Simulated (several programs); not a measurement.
# Many methods on one cell: CaTiN₂ (Pmmn)

Measured values to be reproduced:
- volume: 13.41 Å³ an atom (293 K; Crystallography Open Database)

CaTiN₂ (from a published structure), relaxed with r2SCAN in the unnamed code, was computed with several methods. The symmetry is Pmmn (No. 59, orthorhombic); conventional cell a = 3.637 Å, b = 3.902 Å, c = 7.530 Å, 13.36 Å³ an atom. Ca is surrounded by 5 N at 2.37–2.67 Å; Ti is surrounded by 5 N at 1.83–2.02 Å and 4 Ti at 3.01 Å; N is surrounded by 4 Ti at 2.02 Å; N is surrounded by 1 Ti at 1.83 Å and 5 Ca at 2.37–2.67 Å. Computed at 0 K without zero-point motion; spin polarisation is off.

```cif
data_structure
_symmetry_space_group_name_H-M 'Pmmn:1'
_symmetry_Int_Tables_number 59
_cell_length_a 3.6369
_cell_length_b 3.9021
_cell_length_c 7.5297
_cell_angle_alpha 90.000
_cell_angle_beta 90.000
_cell_angle_gamma 90.000
_cell_volume 106.86
loop_
_atom_site_label
_atom_site_type_symbol
_atom_site_symmetry_multiplicity
_atom_site_Wyckoff_symbol
_atom_site_fract_x
_atom_site_fract_y
_atom_site_fract_z
_atom_site_occupancy
Ca1 Ca 2 b 0.00000 0.50000 0.84971 1
Ti1 Ti 2 b 0.00000 0.50000 0.40743 1
N1 N 2 a 0.50000 0.50000 0.52423 1
N2 N 2 b 0.00000 0.50000 0.16382 1
```

Gaps and times are for a single point on this cell; volume and bulk modulus come from each method's own relaxation or energy curve at fixed shape, which is too stiff where a cell has free coordinates or axes. Times are rough, from shared hosts (Arm Neoverse V2; NVIDIA H100 80GB HBM3), and each method has its own mesh and cell size. A double dagger marks a value from a curve with shape and coordinates held. Gaps from k meshes are read at a limited set of points (mesh, symmetry points, PBE's band edges), so each method's own least gap may be somewhat smaller. Minimal bases can be far off for gaps. GLLB-SC's gap includes the derivative discontinuity. d marks a direct gap, i an indirect one (no mark: not told apart), a dash a value that wasn't computed or didn't pass its checks.

```tsv
method	kind	gap (eV)	own volume (Å³/atom)	bulk modulus (GPa)	atoms computed	processor time
light PBE (260 eV, its own mesh)	light plane-wave	0.74 i	–	–	8	2.3 s
PBE	semilocal	0.77 d	13.55	150‡	8	–
PBE/SZV (CP2K)	small basis	0.08 d	14.08‡	143‡	8	–
r2SCAN	semilocal	1.10 d	13.36	162‡	8	–
HSE06	hybrid	1.85 d	–	–	8	–
PBE/DZVP (CP2K)	small basis	0.71 d	13.62‡	149‡	8	–
PBE0	hybrid	2.55 d	–	–	8	–
GLLB-SC (GPAW)	model potential	1.88	–	–	8	–
```

Against HSE06 (1.85 eV) the nearest gap at the points sampled is that of GLLB-SC (GPAW) (+0.03 eV) and the farthest that of PBE/SZV (CP2K) (-1.77 eV). HSE06 is only a yardstick of convenience, and nearness to it can be luck.

Volumes against r2SCAN's: PBE +1.5 %.

Comparison with experiment:
- Volume, measured 13.41 Å³ an atom: PBE +1.1 %, r2SCAN -0.4 %.
The calculations are for a static lattice; samples hold vibrations, temperature and, in optical gaps, excitons. A measured value is shown where most reports agree with it, and only for the quantities listed.
